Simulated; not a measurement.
**AlAs (triplet): from Hartree-Fock to the top rungs at distance Al1–As2 = 5.081 Å, cc-pVDZ**

Aim: climb from Hartree-Fock through coupled cluster and multireference methods for AlAs (triplet) at one geometry and basis, and see what each rung misses.

The runs use an electronic-structure code, Gaussian basis; cc-pVDZ, core rule «outside noble gas», up to 19 orbitals frozen.

The runs, in order: UHF; CCSD(T) on ROHF; CCSD(T) on UHF; BCCD(T) on ROHF; CISD as a restricted active space (open shells left free, so some higher excitations enter); CCSDT(Q) on ROHF; CCSDT(Q) on UHF; CCSDTQ on ROHF; CCSDTQ on UHF; CASSCF and MRCISD+Q, 4 electrons in 4 orbitals; CASSCF and NEVPT2, 4 electrons in 4 orbitals; CASSCF and MRCISD+Q, 8 electrons in 8 orbitals; CASSCF and NEVPT2, 8 electrons in 8 orbitals; Full CI.

2 further runs of the same task are left out: 2 for a known fault of the program. Runs told in other sessions of the task aren't counted.

### 1 What is computed

The geometry derives from a PBE0/def2-TZVP stationary point (not a proven minimum). One bond is set to the value named and the two fragments are kept rigid. No spin-orbit coupling is included. The filled d shell of As may be among the frozen orbitals whatever the setting's name suggests.

2 atoms, charge 0, spin multiplicity 3.

Atoms are counted from 1 here; the program's logs count them from 0.

No contacts short enough for the rule that draws bonds.

In the tables R marks a restricted open-shell determinant and U an unrestricted one; 'pair' is the active space of 4 electrons in 4 orbitals; 'valence' is the active space of 8 electrons in 8 orbitals; energies count from the table's Hartree-Fock row.

### 2 UHF

The input, in.yaml:

```yaml
crystal:
  periodic: [false, false, false]
  atoms:
    - {symbol: Al, position_ang: [0.000000, 0.000000, 0.000000]}
    - {symbol: As, position_ang: [0.000000, 0.000000, 5.081000]}
basis:
  gaussian: {orbitals: cc-pVDZ}
magnetization: {spin_polarized: true, initial_magnetization: 2}
hamiltonian: {xc: hf}
output: {orbitals: {seedname: orbitals}}
```

Started as:

```console
$ dft run in.yaml --threads 1 --pin off --events-out ev --progress --plain --max-ram 2560MiB --backend cpu
```

Output:

```text
Functional definition: HF
  name "HF"
  cite "Fock, Z. Phys. 61, 126 (1930) doi:10.1007/BF01340294"
  parent pbe
  exchange = exact_x
  correlation = 0
511 factors; integrals over basis functions are off by at most 1.8e-4 eV
mean field evaluation 1: about -67372.5524 eV, gradient 8.3e0 eV
mean field evaluation 2: about -67372.5527 eV, gradient 8.3e0 eV
mean field evaluation 4: about -67375.2978 eV, gradient 4.2e0 eV
mean field evaluation 8: about -67376.4999 eV, gradient 2.3e-1 eV
mean field evaluation 16: about -67376.5016 eV, gradient 5.0e-6 eV
mean field evaluation 32: about -67376.4947 eV, gradient 5.7e-2 eV
mean field evaluation 64: about -67376.4944 eV, gradient 2.9e-2 eV
mean field evaluation 96: about -67375.5924 eV, gradient 4.3e-1 eV
mean field evaluation 128: about -67376.4946 eV, gradient 1.0e-2 eV
mean field -67376.50158400 eV, -2476.0407637789 hartree, gradient 4.8e-6 eV, S^2 2.998763; 4 other end points of the search recorded, 0 dependent functions left out
reference -67376.50158400 eV, -2476.0407637789 hartree; 24, 22 occupied and 21, 23 virtual orbitals, 511 factors
Total energy: -67376.50158400 eV, -2476.0407637789 hartree
```

Wall time 2.9 s (1 thread of AMD EPYC 7R13, shared host).

From the report: ⟨S²⟩ of the determinant 2.999 (pure triplet: 2.00). The determinant of HF (⟨S²⟩ 3.00) is far from a pure spin state, so its energy mixes those of several spin states; that is harmless only where they are near-degenerate.

### 3 CCSD(T) on ROHF

The input, in.yaml:

```yaml
crystal:
  periodic: [false, false, false]
  atoms:
    - {symbol: Al, position_ang: [0.000000, 0.000000, 0.000000]}
    - {symbol: As, position_ang: [0.000000, 0.000000, 5.081000]}
basis:
  gaussian: {orbitals: cc-pVDZ}
magnetization: {spin_polarized: false, initial_magnetization: 2}
correlation: {method: ccsd_t, electrons: outside_noble_gas}
output: {forces: true}
```

Launched as before.

Output (excerpt; [...] marks lines left out):

```text
Functional definition: HF
  name "HF"
  cite "Fock, Z. Phys. 61, 126 (1930) doi:10.1007/BF01340294"
  parent pbe
[...]
511 factors; integrals over basis functions are off by at most 1.8e-4 eV
[...]
mean field -67374.10305969 eV, -2475.9526196362 hartree, gradient 6.3e-6 eV, S^2 2.000000; 28 other end points of the search recorded, 0 dependent functions left out
[...]
determinant -67374.10305969 eV, -2475.9526196362 hartree, with singles and doubles -67378.76694112 eV, -2476.1240141177 hartree
determinant -67374.03754310 eV, -2475.9502119459 hartree, with singles and doubles -67377.73520056 eV, -2476.0860983513 hartree
determinant -67373.99167021 eV, -2475.9485261483 hartree, with singles and doubles -67377.72332179 eV, -2476.0856618146 hartree
determinant -67373.98089461 eV, -2475.9481301523 hartree, with singles and doubles -67377.71537156 eV, -2476.0853696489 hartree
[...]
unrestricted determinant -67376.50158400 eV, -2476.0407637789 hartree, S^2 2.9988
19 core orbitals not correlated: weight in the atoms' cores, before any rotation towards them, 1.000 or more for the frozen orbitals, at most 0.000 for the correlated occupied ones
reference -67374.10305969 eV, -2475.9526196362 hartree; 5, 3 occupied and 21, 23 virtual orbitals, 511 factors
second order -3.33350740 eV of doubles, -0.09242026 eV of singles
cycle   1  -3.72170868 eV  change   -8.9e-1 eV  update   1.6e-1
[...]
cycle  37  -5.52393741 eV  change    6.6e-9 eV  update   1.2e-7
perturbative correction -0.16787861 eV, -0.0061694253 hartree
WARN: these amplitudes may be one of several solutions (largest doubles amplitude 0.14, level shift 2.73 eV)
[...]
Total energy: -67379.79487571 eV, -2476.1617900170 hartree
Atom 0 at     0.000000     0.000000     0.000000 Å, force    -0.000000     0.000000    -0.027166 eV/Å
Atom 1 at     0.000000     0.000000     5.081000 Å, force     0.000000    -0.000000     0.027166 eV/Å
Dipole moment:    -0.000000     0.000000    -0.060105 e Å
```

Run time: 32 s. Hardware: 1 thread of AMD EPYC 7R13, shared host.

From the report: correlation -5.6918 eV; T1 0.334; largest double amplitude 0.14. The report flags that the cluster equations may have other roots.

### 4 CCSD(T) on UHF

in.yaml, as its differences from that of step 3:

```diff
@@ -7,3 +7,3 @@
   gaussian: {orbitals: cc-pVDZ}
-magnetization: {spin_polarized: false, initial_magnetization: 2}
+magnetization: {spin_polarized: true, initial_magnetization: 2}
 correlation: {method: ccsd_t, electrons: outside_noble_gas}
```

Launched as before.

Output (excerpt; [...] marks lines left out):

```text
Functional definition: HF
  name "HF"
  cite "Fock, Z. Phys. 61, 126 (1930) doi:10.1007/BF01340294"
  parent pbe
[...]
511 factors; integrals over basis functions are off by at most 1.8e-4 eV
[...]
mean field -67376.50158400 eV, -2476.0407637789 hartree, gradient 3.3e-9 eV, S^2 2.998763; 34 other end points of the search recorded, 0 dependent functions left out
determinant -67376.50158400 eV, -2476.0407637789 hartree, with singles and doubles -67379.68658979 eV, -2476.1578105830 hartree
determinant -67376.49446208 eV, -2476.0405020533 hartree, with singles and doubles -67379.67391976 eV, -2476.1573449677 hartree
determinant -67375.61165353 eV, -2476.0080594375 hartree, with singles and doubles -67378.93747171 eV, -2476.1302810012 hartree
determinant -67375.59496438 eV, -2476.0074461224 hartree, with singles and doubles -67378.91458482 eV, -2476.1294399236 hartree
[...]
determinant -67376.49446208 eV, -2476.0405020533 hartree, with singles and doubles -67379.67394945 eV, -2476.1573460589 hartree
19 core orbitals not correlated: weight in the atoms' cores, before any rotation towards them, 1.000 or more for the frozen orbitals, at most 0.000 for the correlated occupied ones
reference -67376.50158400 eV, -2476.0407637789 hartree; 5, 3 occupied and 21, 23 virtual orbitals, 511 factors
second order -2.33479431 eV of doubles, -0.00000000 eV of singles
cycle   1  -3.18485557 eV  change   -1.3e-6 eV  update   2.0e-6
[...]
cycle   4  -3.18485647 eV  change   -1.5e-9 eV  update   2.0e-9
perturbative correction -0.03992033 eV, -0.0014670452 hartree
[...]
Total energy: -67379.72636081 eV, -2476.1592721408 hartree
Atom 0 at     0.000000     0.000000     0.000000 Å, force    -0.000000     0.000000     0.041507 eV/Å
Atom 1 at     0.000000     0.000000     5.081000 Å, force     0.000000    -0.000000    -0.041507 eV/Å
Dipole moment:    -0.000000    -0.000000    -0.047709 e Å
```

It took 28 s on 1 thread of AMD EPYC 7R13, shared host.

From the report: ⟨S²⟩ of the determinant 2.999 (pure triplet: 2.00); correlation -3.2248 eV; T1 0.010; largest double amplitude 0.09. The determinant of CCSD(T) (⟨S²⟩ 3.00) is far from a pure spin state, so its energy mixes those of several spin states; high orders of coupled cluster remove much of that, low ones don't.

### 5 BCCD(T) on ROHF

The input, in.yaml:

```yaml
crystal:
  periodic: [false, false, false]
  atoms:
    - {symbol: Al, position_ang: [0.000000, 0.000000, 0.000000]}
    - {symbol: As, position_ang: [0.000000, 0.000000, 5.081000]}
basis:
  gaussian: {orbitals: cc-pVDZ}
magnetization: {spin_polarized: false, initial_magnetization: 2}
correlation: {method: bccd_t, electrons: outside_noble_gas}
```

Launched as before.

Output (excerpt; [...] marks lines left out):

```text
Functional definition: HF
  name "HF"
  cite "Fock, Z. Phys. 61, 126 (1930) doi:10.1007/BF01340294"
  parent pbe
[...]
511 factors; integrals over basis functions are off by at most 1.8e-4 eV
[...]
mean field -67374.10305969 eV, -2475.9526196362 hartree, gradient 6.3e-6 eV, S^2 2.000000; 28 other end points of the search recorded, 0 dependent functions left out
[...]
determinant -67374.10305969 eV, -2475.9526196362 hartree, with singles and doubles -67378.76694112 eV, -2476.1240141177 hartree
determinant -67374.03754310 eV, -2475.9502119459 hartree, with singles and doubles -67377.73520056 eV, -2476.0860983513 hartree
determinant -67373.99167021 eV, -2475.9485261483 hartree, with singles and doubles -67377.72332179 eV, -2476.0856618146 hartree
determinant -67373.98089461 eV, -2475.9481301523 hartree, with singles and doubles -67377.71537156 eV, -2476.0853696489 hartree
[...]
determinant -67373.49975572 eV, -2475.9304486245 hartree, with singles and doubles -67378.76047226 eV, -2476.1237763912 hartree
determinant -67373.49975572 eV, -2475.9304486245 hartree, with singles and doubles -67379.63432945 eV, -2476.1558900507 hartree
unrestricted determinant -67376.50158400 eV, -2476.0407637789 hartree, S^2 2.9988
19 core orbitals not correlated: weight in the atoms' cores, before any rotation towards them, 1.000 or more for the frozen orbitals, at most 0.000 for the correlated occupied ones
reference -67374.10305969 eV, -2475.9526196362 hartree; 5, 3 occupied and 21, 23 virtual orbitals, 511 factors
second order -3.33350740 eV of doubles, -0.09242026 eV of singles
cycle   1  -5.99705586 eV  change   -4.7e-1 eV  update   1.5e-1
[...]
cycle  24  -5.56428222 eV  change    4.0e-6 eV  update   1.3e-6
perturbative correction -0.04189480 eV, -0.0015396056 hartree
WARN: these amplitudes may be one of several solutions (largest doubles amplitude 0.08, level shift 2.73 eV)
Total energy: -67379.70923671 eV, -2476.1586428419 hartree
```

Wall time 28 s (1 thread of AMD EPYC 7R13, shared host).

From the report: correlation -5.6062 eV; largest double amplitude 0.08. The report flags that the cluster equations may have other roots.

### 6 CISD as a restricted active space (open shells left free, so some higher excitations enter)

in.yaml, as its differences from that of step 5:

```diff
@@ -8,2 +8,2 @@
 magnetization: {spin_polarized: false, initial_magnetization: 2}
-correlation: {method: bccd_t, electrons: outside_noble_gas}
+correlation: {active_space: {ras: {orbitals: [3, 2, 21], electrons: 8, max_holes: 2, max_particles: 2}, fixed_orbitals: true}}
```

Launched as before.

Output (excerpt; [...] marks lines left out):

```text
Functional definition: HF
  name "HF"
  cite "Fock, Z. Phys. 61, 126 (1930) doi:10.1007/BF01340294"
  parent pbe
[...]
511 factors; integrals over basis functions are off by at most 1.8e-4 eV
[...]
mean field -67374.10305969 eV, -2475.9526196362 hartree, gradient 6.3e-6 eV, S^2 2.000000; 23 other end points of the search recorded, 0 dependent functions left out
reference -67374.10305969 eV, -2475.9526196362 hartree; 24, 22 occupied and 21, 23 virtual orbitals, 511 factors
state -67378.41834207 eV, -2476.1112033388 hartree
Total energy: -67378.41834207 eV, -2476.1112033388 hartree
```

Wall time 12 s (1 thread of AMD EPYC 7R13, shared host).

From the report: 9,528 determinants.

### 7 CCSDT(Q) on ROHF

in.yaml, as its differences from that of step 6:

```diff
@@ -8,2 +8,2 @@
 magnetization: {spin_polarized: false, initial_magnetization: 2}
-correlation: {active_space: {ras: {orbitals: [3, 2, 21], electrons: 8, max_holes: 2, max_particles: 2}, fixed_orbitals: true}}
+correlation: {method: ccsdt_q, electrons: outside_noble_gas}
```

The command is unchanged.

Output (excerpt; [...] marks lines left out):

```text
Functional definition: HF
  name "HF"
  cite "Fock, Z. Phys. 61, 126 (1930) doi:10.1007/BF01340294"
  parent pbe
[...]
812 factors; integrals over basis functions are off by at most 1.1e-7 eV
[...]
mean field -67374.10304122 eV, -2475.9526189576 hartree, gradient 1.1e-6 eV, S^2 2.000000; 31 other end points of the search recorded, 0 dependent functions left out
[...]
determinant -67374.10304122 eV, -2475.9526189576 hartree, with singles and doubles -67378.76692118 eV, -2476.1240133847 hartree
determinant -67374.03760615 eV, -2475.9502142631 hartree, with singles and doubles -67377.73527171 eV, -2476.0861009660 hartree
determinant -67373.99172022 eV, -2475.9485279863 hartree, with singles and doubles -67377.72337230 eV, -2476.0856636709 hartree
determinant -67373.98094849 eV, -2475.9481321326 hartree, with singles and doubles -67377.71542747 eV, -2476.0853717039 hartree
[...]
determinant -67373.49975052 eV, -2475.9304484333 hartree, with singles and doubles -67378.76046514 eV, -2476.1237761299 hartree
determinant -67373.49975052 eV, -2475.9304484333 hartree, with singles and doubles -67379.63437685 eV, -2476.1558917926 hartree
unrestricted determinant -67376.50159649 eV, -2476.0407642379 hartree, S^2 2.9988
19 core orbitals not correlated: weight in the atoms' cores, before any rotation towards them, 1.000 or more for the frozen orbitals, at most 0.000 for the correlated occupied ones
reference -67374.10304122 eV, -2475.9526189576 hartree; 5, 3 occupied and 21, 23 virtual orbitals, 812 factors
second order -3.33356616 eV of doubles, -0.09241712 eV of singles
cycle   1  -3.72171472 eV  change   -8.9e-1 eV  update   1.6e-1
[...]
cycle  55  -5.61660653 eV  change    3.4e-7 eV  update   5.2e-7
perturbative correction -0.02745866 eV, -0.0010090871 hartree
WARN: the results are in doubt because among natural orbitals the method converges to other amplitudes
Total energy: -67379.74710640 eV, -2476.1600345274 hartree
In doubt: among natural orbitals the method converges to other amplitudes
```

It took 54 s on 1 thread of AMD EPYC 7R13, shared host; peak memory 0.31 GiB.

From the report: correlation -5.6441 eV; T1 0.261; largest double amplitude 0.42. The program marks this result as in doubt; its last lines say why.

### 8 CCSDT(Q) on UHF

in.yaml, as its differences from that of step 7:

```diff
@@ -7,3 +7,3 @@
   gaussian: {orbitals: cc-pVDZ}
-magnetization: {spin_polarized: false, initial_magnetization: 2}
+magnetization: {spin_polarized: true, initial_magnetization: 2}
 correlation: {method: ccsdt_q, electrons: outside_noble_gas}
```

The command is unchanged.

Output (excerpt; [...] marks lines left out):

```text
Functional definition: HF
  name "HF"
  cite "Fock, Z. Phys. 61, 126 (1930) doi:10.1007/BF01340294"
  parent pbe
[...]
812 factors; integrals over basis functions are off by at most 1.1e-7 eV
[...]
mean field -67376.50159649 eV, -2476.0407642379 hartree, gradient 4.5e-6 eV, S^2 2.998763; 39 other end points of the search recorded, 0 dependent functions left out
determinant -67376.50159649 eV, -2476.0407642379 hartree, with singles and doubles -67379.68660826 eV, -2476.1578112615 hartree
determinant -67376.49447740 eV, -2476.0405026161 hartree, with singles and doubles -67379.67394166 eV, -2476.1573457725 hartree
determinant -67375.61171454 eV, -2476.0080616796 hartree, with singles and doubles -67378.93753733 eV, -2476.1302834125 hartree
determinant -67375.59501009 eV, -2476.0074478023 hartree, with singles and doubles -67378.91463627 eV, -2476.1294418143 hartree
[...]
determinant -67373.16260017 eV, -2475.9180583863 hartree, with singles and doubles -67375.50548026 eV, -2476.0041576416 hartree
determinant -67376.50159649 eV, -2476.0407642379 hartree, with singles and doubles -67379.68645621 eV, -2476.1578056739 hartree
determinant -67376.49447740 eV, -2476.0405026161 hartree, with singles and doubles -67379.67397107 eV, -2476.1573468533 hartree
19 core orbitals not correlated: weight in the atoms' cores, before any rotation towards them, 1.000 or more for the frozen orbitals, at most 0.000 for the correlated occupied ones
reference -67376.50159649 eV, -2476.0407642379 hartree; 5, 3 occupied and 21, 23 virtual orbitals, 812 factors
second order -2.33480675 eV of doubles, -0.00000000 eV of singles
cycle   1  -2.92445584 eV  change   -5.9e-1 eV  update   7.6e-2
[...]
cycle  46  -3.24263709 eV  change   -2.2e-8 eV  update   3.2e-7
perturbative correction -0.00288816 eV, -0.0001061377 hartree
Total energy: -67379.74712173 eV, -2476.1600350907 hartree
```

Run time: 35 s. Hardware: 1 thread of AMD EPYC 7R13, shared host.

From the report: ⟨S²⟩ of the determinant 2.999 (pure triplet: 2.00); correlation -3.2455 eV; T1 0.011; largest double amplitude 0.09. The determinant of CCSDT(Q) (⟨S²⟩ 3.00) is far from a pure spin state, so its energy mixes those of several spin states; high orders of coupled cluster remove much of that, low ones don't.

### 9 CCSDTQ on ROHF

The input, in.yaml:

```yaml
crystal:
  periodic: [false, false, false]
  atoms:
    - {symbol: Al, position_ang: [0.000000, 0.000000, 0.000000]}
    - {symbol: As, position_ang: [0.000000, 0.000000, 5.081000]}
basis:
  gaussian: {orbitals: cc-pVDZ}
magnetization: {spin_polarized: false, initial_magnetization: 2}
correlation: {method: ccsdtq, electrons: outside_noble_gas}
```

Started as:

```console
$ dft run in.yaml --threads 2 --pin off --events-out ev --progress --plain --max-ram 15360MiB --backend cuda --devices 0, --max-vram 18GiB
```

Output (excerpt; [...] marks lines left out):

```text
Functional definition: HF
  name "HF"
  cite "Fock, Z. Phys. 61, 126 (1930) doi:10.1007/BF01340294"
  parent pbe
[...]
812 factors; integrals over basis functions are off by at most 1.1e-7 eV
[...]
mean field -67374.10304122 eV, -2475.9526189576 hartree, gradient 1.1e-6 eV, S^2 2.000000; 31 other end points of the search recorded, 0 dependent functions left out
[...]
determinant -67374.10304122 eV, -2475.9526189576 hartree, with singles and doubles -67378.76692414 eV, -2476.1240134936 hartree
determinant -67374.03760615 eV, -2475.9502142631 hartree, with singles and doubles -67377.73527109 eV, -2476.0861009431 hartree
determinant -67373.99172022 eV, -2475.9485279863 hartree, with singles and doubles -67377.72337109 eV, -2476.0856636264 hartree
determinant -67373.98094849 eV, -2475.9481321326 hartree, with singles and doubles -67377.71542300 eV, -2476.0853715393 hartree
[...]
determinant -67373.42383557 eV, -2475.9276586102 hartree, with singles and doubles -67379.64602728 eV, -2476.1563199380 hartree
determinant -67373.49975052 eV, -2475.9304484333 hartree, with singles and doubles -67378.76046691 eV, -2476.1237761949 hartree
determinant -67373.49975052 eV, -2475.9304484333 hartree, with singles and doubles -67379.63437639 eV, -2476.1558917757 hartree
unrestricted determinant -67376.50159649 eV, -2476.0407642379 hartree, S^2 2.9988
19 core orbitals not correlated: weight in the atoms' cores, before any rotation towards them, 1.000 or more for the frozen orbitals, at most 0.000 for the correlated occupied ones
reference -67374.10304122 eV, -2475.9526189576 hartree; 5, 3 occupied and 21, 23 virtual orbitals, 812 factors
second order -3.33356616 eV of doubles, -0.09241712 eV of singles
cycle   1  -3.72171472 eV  change   -8.9e-1 eV  update   1.6e-1
[...]
cycle  67  -5.63526273 eV  change   -2.0e-9 eV  update   2.8e-7
WARN: these amplitudes may be one of several solutions (largest doubles amplitude 0.66, level shift 2.73 eV)
Total energy: -67379.73830395 eV, -2476.1597110431 hartree
```

It took 39 s on 1 × H100 (card shared with other runs) with 2 threads of AMD EPYC 7R13, shared host; peak host memory 0.86 GiB.

From the report: correlation -5.6353 eV; T1 0.197; largest double amplitude 0.66. The report flags that the cluster equations may have other roots.

(Continued in part 2 of 2.)
